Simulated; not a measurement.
# Be: energies, forces and stress near the listed structure, part 2 of 2

Aim: see how energy, forces, stress and gap of Be answer to moves of single atoms, random distortions, further strains and shifts, distortions that keep the symmetry, other functionals. Nothing is relaxed unless a step says so.

DFT PBEsol, scalar-relativistic, plane waves, PAW. Earlier steps stand in the parts before.

**9. A distortion that keeps the symmetry**

The change: strain xx, yy, zz, yz, xz, xy = -4.0, -4.0, +2.0, +0.0, +0.0, +0.0 %; atoms moved by 0.15 Å root mean square, at most 0.15 Å.

Input file input.yaml:

```yaml
crystal:
  lattice:
    - [3.5968290356, 0.0, 0.0]
    - [0.0, 3.5968290356, 0.0]
    - [0.0, 0.0, 2.3268371616]
  atoms:
    - { symbol: Be, position: [0.269099678, 0.269099678, 0.0] }
    - { symbol: Be, position: [0.730900322, 0.730900322, 0.0] }
    - { symbol: Be, position: [0.230900322, 0.769099678, 0.5] }
    - { symbol: Be, position: [0.769099678, 0.230900322, 0.5] }
basis:
  ecutwfc: 420
kpoints:
  mp_grid: { grid: [12, 12, 18] }
hamiltonian:
  xc: pbesol
scf:
  occupations: { method: gaussian, width: 0.1 }
output:
  forces: true
  stress: true
  eigenvalues: true
  populations: true
```

Command:

```console
$ dft run input.yaml --threads 1 --pin off --max-ram 1331MiB --backend cpu --events-out ev --progress --plain --runs-dir out
```

Log, shortened:

```text
Warning: RAYON_NUM_THREADS=1 ignored (pool sized by the plan → 1); use --threads N
[...]
Pseudopotentials: kind: paw
Pseudopotential: Be, paw, valence charge 2, recommended cutoff 420 eV (normal), Be.paw
Functional definition: PBEsol
[...]
Crystal: 4 atoms, lattice volume = 30.103 Å³
Basis set: ecut = 420 eV, 583 PW (Γ), exchange–correlation on 50×50×32 points (8 copies of the dense FFT grid, shifted against one another)
Bands: 8, of which v1, the nominal top of the filled ones, is band 4 counted from 1 (3 counted from 0)
Symmetry: 16 space group operations
Space group: P42/mnm (ITA 136), of the structure as read, at distance tolerance 3.1e-5 Å
k-points: 280 of 2592
[...]
SCF iter   1: F=—  HF=-361.019357 eV  |F-HF|=—  |Δ(HF+E_count)|=         —  Δρ=1.38e-3  dr2=3.09e-4  ethr=1.77e-3  ⟨swp⟩=5.3  Hψ=15986  notcnv=0
[...]
SCF converged after 6 iterations
Free energy (F): -361.019243 eV
[...]
E sigma→0 (E₀):  -361.017827 eV
Entropy (-TS):   -0.002833 eV (-0.708 meV/atom)
Fermi energy:    9.155683 eV
[...]
--- Forces (eV/Å), atoms counted from 1 ---
  atom   1  Be     0.21404549     0.21404549     0.00000000
  atom   2  Be    -0.21404549    -0.21404549     0.00000000
  atom   3  Be    -0.21404549     0.21404549     0.00000000
  atom   4  Be     0.21404549    -0.21404549     0.00000000
[...]
--- Stress (GPa, compression-positive) ---
        5.443390       0.000000       0.000000
        0.000000       5.443390       0.000000
        0.000000       0.000000       5.400960
  P = ⅓ Tr σ = 5.4292 GPa (54.292 kbar)
--- Band table (eV; the first three rows and the last of 280) ---
  k-point 0: bands = ["-3.0341", "3.5751", "3.6633", "8.9210", "8.9210", "12.8031", "12.8031", "16.1124"]
[...]
--- Löwdin populations: 4 sites ---
  site symbol       q [e]
     0     Be      1.2638
     1     Be      1.2638
     2     Be      1.2638
     3     Be      1.2638
  spilling = 0.368095 (of n_electrons = 8.000000)
```

Wall time 3 s (1 thread of an x86-64 CPU, shared host); peak memory 0.45 GiB.

By site:

```tsv
atom	Löwdin electrons
Be1	1.26
Be2	1.26
Be3	1.26
Be4	1.26
```

The Löwdin counts miss 2.94 of the 8 electrons, which the atomic orbitals do not span, so they are no charges.

**10. A change within a subgroup**

Against the listed cell: strain xx, yy, zz, yz, xz, xy = +0.8, +0.8, -0.7, +0.1, +0.1, -4.0 %; atoms moved by 0.10 Å root mean square, at most 0.16 Å.

Input file input.yaml:

```yaml
crystal:
  lattice:
    - [3.7770882571, -0.14987256, 0.0035594733]
    - [-0.14987256, 3.7770882571, 0.0035594733]
    - [0.002167216, 0.002167216, 2.2649232224]
  atoms:
    - { symbol: Be, position: [0.2944639346, 0.2944639346, 0.0373904275] }
    - { symbol: Be, position: [0.7016127361, 0.7016127361, -0.0704228616] }
    - { symbol: Be, position: [0.2125479992, 0.7913753301, 0.516516217] }
    - { symbol: Be, position: [0.7913753301, 0.2125479992, 0.516516217] }
basis:
  ecutwfc: 420
kpoints:
  mp_grid: { grid: [10, 10, 16] }
hamiltonian:
  xc: pbesol
scf:
  occupations: { method: gaussian, width: 0.1 }
output:
  forces: true
  stress: true
  eigenvalues: true
```

Command:

```console
$ dft run input.yaml --threads 1 --pin off --max-ram 1331MiB --backend cpu --events-out ev --progress --plain --runs-dir out
```

Log, shortened:

```text
Warning: RAYON_NUM_THREADS=1 ignored (pool sized by the plan → 1); use --threads N
[...]
[... 3 set-up lines as earlier in the session ...]
[...]
Crystal: 4 atoms, lattice volume = 32.261 Å³
Basis set: ecut = 420 eV, 639 PW (Γ), exchange–correlation on 54×54×32 points (8 copies of the dense FFT grid, shifted against one another)
Bands: 8, of which v1, the nominal top of the filled ones, is band 4 counted from 1 (3 counted from 0)
Symmetry: 2 space group operations
Space group: Cm (ITA 8), of the structure as read, at distance tolerance 3.2e-5 Å
k-points: 447 of 1600 (time reversal used)
[...]
SCF iter   1: F=—  HF=-360.966033 eV  |F-HF|=—  |Δ(HF+E_count)|=         —  Δρ=1.71e-3  dr2=9.74e-4  ethr=1.77e-3  ⟨swp⟩=5.5  Hψ=26240  notcnv=0
[...]
SCF iter   6: F=-360.965650 eV  HF=-360.965650 eV  |F-HF|=1.29e-10  |Δ(HF+E_count)|=   2.03e-9  Δρ=5.64e-7  dr2=1.83e-10  ethr=7.49e-11  ⟨swp⟩=1.6  Hψ=10784  notcnv=0
[...]
SCF converged after 6 iterations
Free energy (F): -360.965650 eV
[...]
E sigma→0 (E₀):  -360.964884 eV
Entropy (-TS):   -0.001532 eV (-0.383 meV/atom)
Fermi energy:    7.852902 eV
[...]
--- Forces (eV/Å), atoms counted from 1 ---
  atom   1  Be     0.10369161     0.10369161    -0.43333044
  atom   2  Be     0.03781121     0.03781121     1.29978759
  atom   3  Be    -0.25407252     0.11256784    -0.43322851
  atom   4  Be     0.11256784    -0.25407252    -0.43322851
[...]
--- Stress (GPa, compression-positive) ---
       -1.511378       6.912988      -2.372720
        6.912988      -1.511378      -2.372720
       -2.372720      -2.372720       0.143837
  P = ⅓ Tr σ = -0.9596 GPa (-9.596 kbar)
--- Band table (eV; the first three rows and the last of 447) ---
  k-point 0: bands = ["-3.3023", "2.8161", "3.2730", "6.6713", "6.9350", "10.9280", "13.5752", "14.8761"]
[...]
```

Run time: 7.9 s. Hardware: 1 thread of an x86-64 CPU, shared host; peak memory 0.55 GiB.

**11. Summary of results**

What follows sums up all 2 parts.

```
step                                          case  energy (meV/atom)  pressure (GPa)  largest force (eV/Å)  gap on the mesh (eV)
   2               a change within the space group               +0.0             8.9                  1.21                  0.00
   3                                one atom moved             -86.1*            -1.0                  0.32                  0.00
   4          a distortion that keeps the symmetry              +28.3            -4.8                  0.49                  0.00
   5                       a single atom displaced             -86.4*            -1.0                  0.25                  0.00
   6          a distortion that keeps the symmetry              -58.5            -7.9                  0.39                  0.00
   7  another functional, on a distorted cell: PBE                n/a            -4.6                  0.36                  0.00
   8        random moves and strain, cell strained             +61.4*            -9.1                  1.66                  0.00
   9          a distortion that keeps the symmetry              -44.0             5.4                  0.30                  0.00
  10                    a change within a subgroup             -30.8*            -1.0                  1.30                  0.00
```

Energies are counted from step 2, with the smearing taken to zero; a star marks another k mesh, which can shift energies by itself, so starred rows don't rank against the others. Other atoms or functionals have another zero of energy (n/a). A gap of 0.00 means none on the mesh at this level.

In words: Among the distorted cells of the listed formula and level the largest force, 1.66 eV/Å, acts on Be2 in step 8. The distorted cells of the listed formula and level show no gap on the mesh.
